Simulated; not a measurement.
# Ta4Mo: a trial structure relaxed, part 2 of 2

Where does this trial cell of Ta4Mo go when cell and atoms are let free?

DFT PBE, scalar-relativistic, plane waves, PAW. The steps go on from the part before.

## (4) Spin check on a coarse mesh

The input, input.yaml:

```yaml
crystal:
  lattice:
    - [-3.0098758161, 3.0098758161, 3.0098758161]
    - [3.0098758161, -3.0098758161, 3.0098758161]
    - [3.0098758161, 3.0098758161, -3.0098758161]
  atoms:
    - { symbol: Ta, position: [0.0, 0.5, 0.0] }
    - { symbol: Ta, position: [0.5, 0.5, 0.5] }
    - { symbol: Ta, position: [0.0, 0.0, 0.5] }
    - { symbol: Ta, position: [0.5, 0.0, 0.0] }
    - { symbol: Mo, position: [0.0, 0.0, 0.0], spin: 1.0 }
basis:
  ecutwfc: 420
kpoints:
  mp_grid: { grid: [4, 4, 4] }
hamiltonian:
  xc: pbe
scf:
  occupations: { method: gaussian, width: 0.1 }
  lower_state_search: "off"
output:
  forces: true
  stress: true
  eigenvalues: true
  populations: true
magnetization:
  spin_polarized: true
```

The run is started by

```console
dft run input.yaml --threads 1 --pin off --max-ram 2560MiB --backend cpu --events-out ev --progress --plain --runs-dir out
```

Standard output (excerpt; [...] marks lines left out):

```text
[...]
SCF converged after 15 iterations
Magnetization: 0.0000 μB (33.0000 up, 33.0000 down)
Absolute magnetization: 0.0000 μB (∫|ρ↑−ρ↓|, with the PAW one-centre terms)
Spin contamination: 0.0000 ħ² per cell (⟨S²⟩ above its minimum at these occupations)
Per-site moments (μB) at R_I (Å): [(8.637064757240827e-7, 1.0752344290788456), (8.637064757550339e-7, 1.0752344290788456), (8.637064755015718e-7, 1.0752344290788456), (8.637064755182081e-7, 1.0752344290788456), (3.6156632893213667e-7, 1.0752344290788456)]
Free energy (F): -44678.973130 eV
[...]
E sigma→0 (E₀):  -44678.956698 eV
Entropy (-TS):   -0.032863 eV (-6.573 meV/atom)
Fermi energy:    14.811819 eV
[...]
--- Forces (eV/Å), atoms counted from 1 ---
  atom   1  Ta     0.00000000    -0.00000000    -0.00000000
  atom   2  Ta     0.00000000     0.00000000     0.00000000
  atom   3  Ta     0.00000000    -0.00000000    -0.00000000
  atom   4  Ta     0.00000000    -0.00000000     0.00000000
  atom   5  Mo    -0.00000000     0.00000000    -0.00000000
[...]
--- Stress (GPa, compression-positive) ---
       -0.015036      -0.000000       0.000000
       -0.000000      -0.015036      -0.000000
        0.000000       0.000000      -0.015036
  P = ⅓ Tr σ = -0.0150 GPa (-0.150 kbar)
--- Band table (eV; the first three rows and the last of 16) ---
[...]
--- Löwdin populations: 5 sites ---
  site symbol       q [e]    m [muB]
     0     Ta     12.8130     0.0000
     1     Ta     12.8130     0.0000
     2     Ta     12.8130     0.0000
     3     Ta     12.8130     0.0000
     4     Mo     14.4226     0.0000
  spilling = 0.004930 (of n_electrons = 66.000000)
```

Wall time 9 s (1 thread of Intel Xeon Platinum 8259CL at 2.50GHz (Skylake/Cascade Lake), shared host); peak memory 0.46 GiB.

Per atom:

```tsv
atom	Löwdin electrons
Ta1	12.81
Ta2	12.81
Ta3	12.81
Ta4	12.81
Mo5	14.42
```

The Löwdin counts miss 0.33 of the 66 electrons, which the atomic orbitals do not span, so they are no charges.

The same cell is solved with trial moments on Mo. The largest site moment that stays is 0.00 μB and the cell's total 0.00 μB. The workflow keeps spin only above 0.25 μB on a site, so the next run goes without spin.

## (5) Full relaxation

The end of the coarse run is made exact in the group found at a tolerance of 0.06 Å and reduced to its primitive cell.

The input, input.yaml:

```yaml
crystal:
  lattice:
    - [-3.0098758161, 3.0098758161, 3.0098758161]
    - [3.0098758161, -3.0098758161, 3.0098758161]
    - [3.0098758161, 3.0098758161, -3.0098758161]
  atoms:
    - { symbol: Ta, position: [0.0, 0.5, 0.0] }
    - { symbol: Ta, position: [0.5, 0.5, 0.5] }
    - { symbol: Ta, position: [0.0, 0.0, 0.5] }
    - { symbol: Ta, position: [0.5, 0.0, 0.0] }
    - { symbol: Mo, position: [0.0, 0.0, 0.0] }
basis:
  ecutwfc: 420
kpoints:
  mp_grid: { grid: [10, 10, 10] }
hamiltonian:
  xc: pbe
scf:
  occupations: { method: gaussian, width: 0.1 }
output:
  forces: true
  stress: true
  eigenvalues: true
relax:
  adjacent_minimum: "off"
  f_tol: 0.01
  max_steps: 80
  cell: { stress_tol: 0.05 }
```

The run is started by

```console
dft run input.yaml --threads 1 --pin off --max-ram 2560MiB --backend cpu --events-out ev --progress --plain --runs-dir out
```

Standard output:

```text
Warning: RAYON_NUM_THREADS=1 ignored (pool sized by the plan → 1); use --threads N
Engine: dft, x86_64-unknown-linux-gnu
Pseudopotentials: kind: paw
Pseudopotential: Ta, paw, valence charge 13, recommended cutoff 420 eV (normal), Ta.paw
Pseudopotential: Mo, paw, valence charge 14, recommended cutoff 420 eV (normal), Mo.paw
Functional definition: PBE
  parameter kappa = 0.804
  parameter beta = 0.06672455060314922
  exchange = pbe_x(kappa = kappa, mu = beta*pi^2/3)
  correlation = pbe_c(beta = beta)
Crystal: 5 atoms, lattice volume = 109.070 Å³
Basis set: ecut = 420 eV, 2123 PW (Γ), exchange–correlation on 72×72×72 points (8 copies of the dense FFT grid, shifted against one another)
Bands: 40, of which v1, the nominal top of the filled ones, is band 33 counted from 1 (32 counted from 0)
Symmetry: 48 space group operations
Space group: Im-3m (ITA 229), of the structure as read, at distance tolerance 4.8e-5 Å
k-points: 47 of 1000
Non-local potential: Ta, projectors of the file, l = 0: 3, l = 1: 2, l = 2: 2, l = 3: 1
Non-local potential: Mo, projectors of the file, l = 0: 3, l = 1: 2, l = 2: 2, l = 3: 1
PAW form: soft (Blöchl's): semilocal exchange-correlation on the pseudo side does not see the compensation charge
PAW one-centre angular grid: Ta, 590 points (default); XC on 64 Gauss nodes
PAW one-centre angular grid: Mo, 590 points (default); XC on 64 Gauss nodes
Initial density: superposition of atomic densities (neutral atoms: chi_scale 0, normalization atom), corrected by the library's trained network
Initial wavefunctions: pseudopotential atomic-orbital guess
Functional: x = pbe(κ = 0.804, μ = 0.2195149727645171), c = pbe(β = 0.06672455060314922)
SCF iter   1: F=—  HF=-44679.150253 eV  |F-HF|=—  |Δ(HF+E_count)|=         —  Δρ=8.45e-3  dr2=1.57e-1  ethr=1.77e-3  ⟨swp⟩=5.1  Hψ=7449  notcnv=0
preconditioner: auto → Kerker (q_TF=auto, 2.509 Å⁻¹)  [metal: Δε(μ)=0.004 eV  Ē_g=3.661 eV  σ=0.100 eV  W_gap=0.02  n_scr=18 (ndim 8)  ℏωp=18.1 eV  f_vac=0.000  D(μ)=5.88/eV (n_scr^D=54)]
SCF iter   2: F=—  HF=-44679.132459 eV  |F-HF|=—  |Δ(HF+E_count)|=   1.78e-2  Δρ=3.49e-3  dr2=1.37e-2  ethr=2.38e-4  ⟨swp⟩=2.0  Hψ=2715  notcnv=0  defer=1
SCF iter   3: F=—  HF=-44679.130764 eV  |F-HF|=—  |Δ(HF+E_count)|=   1.70e-3  Δρ=1.74e-3  dr2=1.82e-3  ethr=2.07e-5  ⟨swp⟩=2.0  Hψ=2349  notcnv=0  defer=1
SCF iter   4: F=—  HF=-44679.130625 eV  |F-HF|=—  |Δ(HF+E_count)|=   1.38e-4  Δρ=2.41e-4  dr2=8.77e-5  ethr=2.75e-6  ⟨swp⟩=2.2  Hψ=2634  notcnv=0  defer=1
SCF iter   5: F=—  HF=-44679.130637 eV  |F-HF|=—  |Δ(HF+E_count)|=   1.14e-5  Δρ=1.35e-4  dr2=4.59e-5  ethr=1.33e-7  ⟨swp⟩=2.0  Hψ=2421  notcnv=0
SCF iter   6: F=—  HF=-44679.130632 eV  |F-HF|=—  |Δ(HF+E_count)|=   4.58e-6  Δρ=2.68e-5  dr2=1.72e-6  ethr=6.96e-8  ⟨swp⟩=2.0  Hψ=2224  notcnv=0
SCF iter   7: F=-44679.130632 eV  HF=-44679.130632 eV  |F-HF|=2.39e-8  |Δ(HF+E_count)|=   1.39e-7  Δρ=4.57e-6  dr2=4.17e-8  ethr=1.52e-10  ⟨swp⟩=8.7  Hψ=8395  notcnv=0
SCF 1 converged in 7 iterations: F = -44679.130632 eV  dr2 = 4.17e-8
relax step   1: F+E_penalty+E_count = -44679.13063219 eV  Δ(F+E_penalty+E_count) = +0.000e0 eV  max|allowed force component| = 1.136e-29 eV/Å  Δτ_max = 0.0000 Å  P = -0.947 GPa  Ω = 109.070 Å³  (7 SCF iters, dr2 threshold 1.00e-7 eV, accepted)
Crystal: 5 atoms, lattice volume = 106.975 Å³
Basis set: ecut = 420 eV, 2093 PW (Γ), exchange–correlation on 72×72×72 points (8 copies of the dense FFT grid, shifted against one another)
Initial density: handed on by an earlier stage of this run
Initial wavefunctions: those handed on with the density
iter 1 solved again at ethr=1.83e-6 eV; its pass at ethr=3.10e-3 eV (dr2=1.21e-3 eV) is discarded
SCF iter   1: F=—  HF=-44679.125764 eV  |F-HF|=—  |Δ(HF+E_count)|=         —  Δρ=8.75e-4  dr2=1.02e-3  ethr=1.83e-6  ⟨swp⟩=2.8  Hψ=10283  notcnv=0
preconditioner: auto → Kerker (q_TF=auto, 2.517 Å⁻¹)  [metal: Δε(μ)=0.015 eV  Ē_g=3.708 eV  σ=0.100 eV  W_gap=0.08  n_scr=18 (ndim 8)  ℏωp=18.3 eV  f_vac=0.000  D(μ)=5.79/eV (n_scr^D=54)]
SCF iter   2: F=—  HF=-44679.125663 eV  |F-HF|=—  |Δ(HF+E_count)|=   1.00e-4  Δρ=4.96e-4  dr2=4.40e-4  ethr=1.55e-6  ⟨swp⟩=2.0  Hψ=2330  notcnv=0
SCF iter   3: F=—  HF=-44679.125615 eV  |F-HF|=—  |Δ(HF+E_count)|=   4.82e-5  Δρ=2.59e-4  dr2=1.18e-4  ethr=6.67e-7  ⟨swp⟩=2.0  Hψ=2352  notcnv=0
SCF iter   4: F=—  HF=-44679.125586 eV  |F-HF|=—  |Δ(HF+E_count)|=   2.97e-5  Δρ=5.60e-5  dr2=6.34e-6  ethr=1.78e-7  ⟨swp⟩=2.0  Hψ=2478  notcnv=0
SCF iter   5: F=-44679.125585 eV  HF=-44679.125585 eV  |F-HF|=5.24e-8  |Δ(HF+E_count)|=   5.98e-7  Δρ=1.44e-5  dr2=2.09e-7  ethr=7.58e-10  ⟨swp⟩=4.9  Hψ=8028  notcnv=0
SCF 2 converged in 5 iterations: F = -44679.125585 eV  dr2 = 2.09e-7
relax step   2: F+E_penalty+E_count = -44679.12558502 eV  Δ(F+E_penalty+E_count) = +5.047e-3 eV  max|allowed force component| = 1.095e-29 eV/Å  Δτ_max = 0.0000 Å  P = +1.853 GPa  Ω = 106.975 Å³  energy of the carried Pulay correction = +5.872e-4 eV  (5 SCF iters, dr2 threshold 5.00e-7 eV, rejected (line search))
Crystal: 5 atoms, lattice volume = 108.352 Å³
iter 1 solved again at ethr=8.34e-7 eV; its pass at ethr=3.10e-3 eV (dr2=5.50e-4 eV) is discarded
SCF iter   1: F=—  HF=-44679.133077 eV  |F-HF|=—  |Δ(HF+E_count)|=         —  Δρ=5.84e-4  dr2=4.58e-4  ethr=8.34e-7  ⟨swp⟩=3.0  Hψ=10392  notcnv=0
preconditioner: auto → Kerker (q_TF=auto, 2.512 Å⁻¹)  [metal: Δε(μ)=0.004 eV  Ē_g=3.663 eV  σ=0.100 eV  W_gap=0.03  n_scr=18 (ndim 8)  ℏωp=18.2 eV  f_vac=0.000  D(μ)=5.95/eV (n_scr^D=54)]
SCF iter   2: F=—  HF=-44679.133031 eV  |F-HF|=—  |Δ(HF+E_count)|=   4.56e-5  Δρ=3.31e-4  dr2=1.97e-4  ethr=6.93e-7  ⟨swp⟩=2.0  Hψ=2319  notcnv=0
SCF iter   3: F=—  HF=-44679.133004 eV  |F-HF|=—  |Δ(HF+E_count)|=   2.74e-5  Δρ=1.73e-4  dr2=5.35e-5  ethr=2.98e-7  ⟨swp⟩=2.0  Hψ=2361  notcnv=0
SCF iter   4: F=—  HF=-44679.133002 eV  |F-HF|=—  |Δ(HF+E_count)|=   1.77e-6  Δρ=3.66e-5  dr2=2.77e-6  ethr=8.11e-8  ⟨swp⟩=2.0  Hψ=2478  notcnv=0
SCF iter   5: F=—  HF=-44679.133003 eV  |F-HF|=—  |Δ(HF+E_count)|=   1.83e-7  Δρ=9.48e-6  dr2=9.35e-8  ethr=4.20e-9  ⟨swp⟩=2.0  Hψ=2418  notcnv=0
SCF iter   6: F=—  HF=-44679.133003 eV  |F-HF|=—  |Δ(HF+E_count)|=   3.25e-8  Δρ=2.56e-6  dr2=1.10e-8  ethr=1.42e-10  ⟨swp⟩=2.0  Hψ=2391  notcnv=0
SCF iter   7: F=—  HF=-44679.133003 eV  |F-HF|=—  |Δ(HF+E_count)|=  8.66e-10  Δρ=5.32e-7  dr2=6.87e-10  ethr=1.66e-11  ⟨swp⟩=2.0  Hψ=2506  notcnv=0
SCF iter   8: F=-44679.133003 eV  HF=-44679.133003 eV  |F-HF|=2.91e-11  |Δ(HF+E_count)|=  7.28e-12  Δρ=9.98e-8  dr2=2.20e-11  ethr=1.00e-12  ⟨swp⟩=3.5  Hψ=6789  notcnv=0
SCF 3 converged in 8 iterations: F = -44679.133003 eV  dr2 = 2.20e-11
relax step   3: F+E_penalty+E_count = -44679.13300254 eV  Δ(F+E_penalty+E_count) = -2.370e-3 eV  max|allowed force component| = 1.220e-29 eV/Å  Δτ_max = 0.0000 Å  P = -0.017 GPa  Ω = 108.352 Å³  energy of the carried Pulay correction = +1.999e-4 eV  (8 SCF iters, accepted)
Initial wavefunctions: pseudopotential atomic-orbital guess (no wavefunctions were taken with the density)
iter 1 solved again at ethr=2.42e-8 eV; its pass at ethr=3.10e-3 eV (dr2=1.60e-5 eV) is discarded
SCF iter   1: F=—  HF=-44679.132802 eV  |F-HF|=—  |Δ(HF+E_count)|=         —  Δρ=1.18e-5  dr2=1.88e-8  ethr=2.42e-8  ⟨swp⟩=4.5  Hψ=13556  notcnv=0
preconditioner: auto → Kerker (q_TF=auto, 2.512 Å⁻¹)  [metal: Δε(μ)=0.005 eV  Ē_g=3.662 eV  σ=0.100 eV  W_gap=0.03  n_scr=18 (ndim 8)  ℏωp=18.2 eV  f_vac=0.000  D(μ)=5.96/eV (n_scr^D=54)]
SCF iter   2: F=—  HF=-44679.132813 eV  |F-HF|=—  |Δ(HF+E_count)|=   1.11e-5  Δρ=6.21e-6  dr2=5.29e-9  ethr=2.85e-11  ⟨swp⟩=2.6  Hψ=2843  notcnv=0
SCF iter   3: F=—  HF=-44679.132813 eV  |F-HF|=—  |Δ(HF+E_count)|=   4.99e-9  Δρ=8.72e-7  dr2=1.72e-9  ethr=8.01e-12  ⟨swp⟩=2.0  Hψ=3210  notcnv=0
SCF iter   4: F=-44679.132813 eV  HF=-44679.132813 eV  |F-HF|=1.46e-11  |Δ(HF+E_count)|=  1.60e-10  Δρ=1.90e-7  dr2=1.38e-11  ethr=1.00e-12  ⟨swp⟩=5.1  Hψ=8147  notcnv=0
SCF 4 converged in 4 iterations: F = -44679.132813 eV  dr2 = 1.38e-11
relax step   4: F+E_penalty+E_count = -44679.13281334 eV  Δ(F+E_penalty+E_count) = +1.892e-4 eV  max|allowed force component| = 4.786e-30 eV/Å  Δτ_max = 0.0000 Å  P = -0.019 GPa  Ω = 108.352 Å³  stress off target by 1.91e-2 GPa  SCF on the basis re-selected at this cell (its energy is not comparable with the rows above)  (4 SCF iters)
basis re-selected at this cell: Δ(F+E_penalty+E_count) = +1.892e-4 eV, ΔP = -0.002 GPa vs the last step (what re-selecting the basis moved, of the pressure what is left beyond the Pulay correction that the steps carried, after the strain that the cell walked since its last selection, with what the two solves' SCF thresholds leave and, on support functions, any second-order correction that the steps lacked; it is no measure of the basis error at this ecutwfc). This SCF's stress stands 1.91e-2 GPa from its target on what of the cell is left free (relax.cell.stress_tol is 5.00e-2 GPa) and its largest allowed force component is 4.79e-30 eV/Å (relax.f_tol is 1.00e-2 eV/Å): within both
SCF converged after 4 iterations
Free energy (F): -44679.132813 eV
Harris-Foulkes:  -44679.132813 eV  (|F-HF|=1.46e-11)
Internal energy: -44679.103032 eV  (E = F + TS)
E sigma→0 (E₀):  -44679.117923 eV
Entropy (-TS):   -0.029781 eV (-5.956 meV/atom)
Fermi energy:    14.913621 eV
--- Per-component energies (eV) ---
  E_band       = -760.172684
  E_kinetic    = 1898.813593
  E_local      = -4351.511463  (includes V_loc(G=0)·N_el)
  E_nonlocal   = 206.031392
  E_hartree    = 1559.735044
  E_xc         = -1051.607717
  E_vxc        = -1037.711707  (∫ρ·V_xc dr)
  E_paw        = -36787.652021  (= ΣΔE_a)
  E_vpaw       = -595.265160  (= ΣTr[D̂ρ^β])
  E_aug_tail   = 0.000701  (compensation charges beyond the density's cutoff)
  E_ewald      = -6152.912561
  E_smearing   = -0.029781  (= −TS)
  E_closure    = -0.000000  (closes the sum)
  Σ components = -44679.132813   (vs F -44679.132813, Δ=0.00e0)
--- Forces (eV/Å), atoms counted from 1 ---
  atom   1  Ta     0.00000000     0.00000000    -0.00000000
  atom   2  Ta     0.00000000    -0.00000000     0.00000000
  atom   3  Ta     0.00000000    -0.00000000    -0.00000000
  atom   4  Ta     0.00000000    -0.00000000    -0.00000000
  atom   5  Mo     0.00000000    -0.00000000    -0.00000000
  max |Σ_I F_I| component: 6.23e-29 eV/Å
--- Stress (GPa, compression-positive) ---
       -0.019051       0.000000      -0.000000
        0.000000      -0.019051      -0.000000
        0.000000      -0.000000      -0.019051
  P = ⅓ Tr σ = -0.0191 GPa (-0.191 kbar)
--- Band table (eV; the first three rows and the last of 47) ---
  k-point 0: bands = ["-52.8526", "-52.7957", "-52.7957", "-52.7957", "-44.9565", "-20.2854", "-20.2854", "-20.2854", "-19.5702", "-19.5702", "-19.5702", "-19.2070", "-19.2070", "-19.2070", "-19.0405", "-19.0405", "-19.0109", "-18.3606", "-18.3606", "-18.3606", "8.0463", "10.5873", "10.5873", "10.9370", "10.9370", "10.9370", "11.8860", "12.6563", "12.6563", "14.9620", "14.9620", "14.9620", "17.2090", "17.2090", "17.2090", "18.2824", "18.2824", "18.2824", "18.3883", "18.3883"]
  k-point 1: bands = ["-52.8512", "-52.7970", "-52.7957", "-52.7957", "-44.9568", "-20.2817", "-20.2588", "-20.2442", "-19.5656", "-19.5650", "-19.5573", "-19.2171", "-19.2137", "-19.2032", "-19.0535", "-19.0474", "-19.0207", "-18.4108", "-18.3803", "-18.3607", "8.1692", "10.6641", "10.6765", "10.9784", "10.9949", "11.0685", "11.9647", "12.7153", "12.7244", "14.8746", "14.9257", "15.0555", "16.7938", "16.9678", "17.0614", "17.7560", "17.7992", "18.0251", "18.0982", "18.1256"]
  k-point 2: bands = ["-52.8470", "-52.8009", "-52.7958", "-52.7957", "-44.9578", "-20.2718", "-20.1831", "-20.1243", "-19.5527", "-19.5493", "-19.5199", "-19.2456", "-19.2322", "-19.1937", "-19.0914", "-19.0805", "-19.0375", "-18.5541", "-18.4309", "-18.3609", "8.5223", "10.8715", "10.9395", "11.0640", "11.1563", "11.4531", "12.2246", "12.8851", "12.9191", "14.6263", "14.8183", "15.3251", "15.9658", "16.3817", "16.6945", "16.9809", "16.9882", "17.2882", "17.7210", "17.8879"]
  k-point 46: bands = ["-52.8229", "-52.8229", "-52.8229", "-52.7691", "-44.9640", "-19.6330", "-19.6330", "-19.6122", "-19.5211", "-19.5211", "-19.5211", "-19.2545", "-19.2545", "-19.2545", "-19.0822", "-19.0822", "-19.0822", "-19.0727", "-19.0727", "-19.0727", "11.2911", "11.2911", "11.2911", "12.9834", "12.9834", "13.3486", "13.3486", "13.3486", "13.4142", "13.4142", "13.4142", "14.2173", "14.6670", "14.6670", "14.6670", "16.4636", "16.4636", "16.4636", "16.6588", "16.6588"]
--- Relaxed structure (3 steps of the walk, 2 accepted, 1 SCFs on fresh bases) ---
  F+E_penalty+E_count = -44679.13281334 eV   max|allowed force component| = 4.786e-30 eV/Å   (the final SCF, on the basis selected at the relaxed cell)
  cell:  # Å, volume = 108.3525 Å³
    - [-3.0032600121596302, 3.0032600121596302, 3.0032600121596302]
    - [3.0032600121596302, -3.0032600121596302, 3.0032600121596302]
    - [3.0032600121596302, 3.0032600121596302, -3.0032600121596302]
  atoms:
    - { symbol: Ta, position: [0.0, 0.5, 0.0] }
    - { symbol: Ta, position: [0.5, 0.5, 0.5] }
    - { symbol: Ta, position: [0.0, 0.0, 0.5] }
    - { symbol: Ta, position: [0.5, 0.0, 0.0] }
    - { symbol: Mo, position: [-3.031034313214835e-50, -1.8186205879289185e-48, -5.75896519510824e-49] }
```

Wall time 49 s (1 thread of Intel Xeon Platinum 8259CL at 2.50GHz (Skylake/Cascade Lake), shared host); peak memory 0.53 GiB.

The steps of the relaxation:

| step | E - E(step 1) (eV/cell) | largest force component (eV/Å) | pressure (GPa) | volume (Å³) |
| --- | --- | --- | --- | --- |
| 1 | 0.0000 | 0.0000 | -0.95 | 109.07 |
| 2 | 0.0050 | 0.0000 | 1.85 | 106.98 |
| 3 | -0.0024 | 0.0000 | -0.02 | 108.35 |
| 4 | -0.0022 | 0.0000 | -0.02 | 108.35 |

Step 1 is the start. Step 4 repeats the geometry before it on a plane-wave basis chosen anew for that cell, so its energy need not be comparable with the rows above. Step 2 was tried and not accepted.

Lengths and angles in the start's conventional setting:

|  | before | after | change |
| --- | --- | --- | --- |
| a (Å) | 6.020 | 6.007 | -0.2 % |
| b (Å) | 6.020 | 6.007 | -0.2 % |
| c (Å) | 6.020 | 6.007 | -0.2 % |
| volume (Å³/atom) | 21.81 | 21.67 | -0.7 % |
| shortest distance (Å) | 2.607 | 2.601 | -0.2 % |
| space group (0.01 Å) | Im-3m | Im-3m | same |

Forces and stress were held to the start's 48 operations: a distortion of lower symmetry was not tested.

## (6) Changed: ecutrho_ratio 12, scf.algorithm direct_min, ecutwfc left out

The input, input.yaml:

```yaml
crystal:
  lattice:
    - [-3.0032600122, 3.0032600122, 3.0032600122]
    - [3.0032600122, -3.0032600122, 3.0032600122]
    - [3.0032600122, 3.0032600122, -3.0032600122]
  atoms:
    - { symbol: Ta, position: [0.0, 0.5, 0.0] }
    - { symbol: Ta, position: [0.5, 0.5, 0.5] }
    - { symbol: Ta, position: [0.0, 0.0, 0.5] }
    - { symbol: Ta, position: [0.5, 0.0, 0.0] }
    - { symbol: Mo, position: [0.0, 0.0, 0.0] }
basis:
  ecutrho_ratio: 12
kpoints:
  mp_grid: { grid: [10, 10, 10] }
hamiltonian:
  xc: pbe
scf:
  occupations: { method: gaussian, width: 0.1 }
  algorithm: direct_min
output:
  forces: true
  eigenvalues: true
  stress: true
```

The run is started by

```console
dft run input.yaml --threads 1 --pin off --max-ram 2560MiB --backend cpu --events-out ev --progress --plain --runs-dir out
```

Standard output (excerpt; [...] marks lines left out):

```text
Warning: RAYON_NUM_THREADS=1 ignored (pool sized by the plan → 1); use --threads N
[...]
Pseudopotentials: kind: paw
Pseudopotential: Ta, paw, valence charge 13, recommended cutoff 420 eV (normal), Ta.paw
Pseudopotential: Mo, paw, valence charge 14, recommended cutoff 420 eV (normal), Mo.paw
Functional definition: PBE
[...]
Crystal: 5 atoms, lattice volume = 108.352 Å³
Basis set: ecut = 420 eV, 2123 PW (Γ), exchange–correlation on 128×128×128 points (8 copies of the dense FFT grid, shifted against one another)
Bands: 40, of which v1, the nominal top of the filled ones, is band 33 counted from 1 (32 counted from 0)
Symmetry: 48 space group operations
Space group: Im-3m (ITA 229), of the structure as read, at distance tolerance 4.8e-5 Å
k-points: 47 of 1000
[...]
SCF iter   1: F=—  HF=-44679.151909 eV  |F-HF|=—  |Δ(HF+E_count)|=         —  Δρ=8.69e-3  dr2=1.66e-1  ethr=1.77e-3  ⟨swp⟩=5.6  Hψ=7554  notcnv=0
[...]
SCF converged after 7 iterations
Stability not checked: this state was not tested for a lower state beside it, because a direct minimisation reached the state, and no test of it is asked (direct_minimisation; see scf.lower_state_search)
Free energy (F): -44679.132805 eV
[...]
E sigma→0 (E₀):  -44679.117914 eV
Entropy (-TS):   -0.029782 eV (-5.956 meV/atom)
Fermi energy:    14.913595 eV
[...]
--- Forces (eV/Å), atoms counted from 1 ---
  atom   1  Ta     0.00000000    -0.00000000    -0.00000000
  atom   2  Ta     0.00000000    -0.00000000     0.00000000
  atom   3  Ta     0.00000000    -0.00000000     0.00000000
  atom   4  Ta     0.00000000    -0.00000000     0.00000000
  atom   5  Mo    -0.00000000    -0.00000000     0.00000000
[...]
--- Stress (GPa, compression-positive) ---
       -0.019245       0.000000       0.000000
        0.000000      -0.019245       0.000000
       -0.000000       0.000000      -0.019245
  P = ⅓ Tr σ = -0.0192 GPa (-0.192 kbar)
--- Band table (eV; the first three rows and the last of 47) ---
[...]
```

It took 54 s on 1 thread of Intel Xeon Platinum 8259CL at 2.50GHz (Skylake/Cascade Lake), shared host; peak memory 0.95 GiB.

```tsv
run	ending	energy change	pressure (GPa)	gap (eV)	force (eV/Å)	cycles	time
step 5	converged	0	0.0	0.00	0.00	-	49 s
variant	converged	0.0 meV/atom	0.0	0.00	0.00	7	54 s
```

Changing the numerical grids and solver leaves the energy as it was (0.0 meV/atom).

## (7) Results

What follows sums up all 2 parts. Changes of volume or cell count from the first structure of part 1.

| quantity | value |
| --- | --- |
| symmetry at the end (tolerance 0.05 Å) | space group Im-3m (No. 229) |
| conventional cell | a = 6.007 Å, b = 6.007 Å, c = 6.007 Å, α = 90.00°, β = 90.00°, γ = 90.00° |
| volume | 21.67 Å³/atom |
| energy over the elements | +1.18 eV/atom |
| gap on the mesh | none (metal) |

**Reading.** The symmetry goes from space group I-43m (No. 217) to space group Im-3m (No. 229), and the volume per atom grows by 11.6 % from the first guess. With a positive formation energy it can't be a ground state. No finished test with a distortion of lower symmetry is shown, so the end may be a saddle point. The runs treat Ta without spin-orbit coupling. Where forces pass 15 eV/Å atoms stand far too close, the PAW spheres overlap strongly and those numbers are rough. Other magnetic orders were not searched.
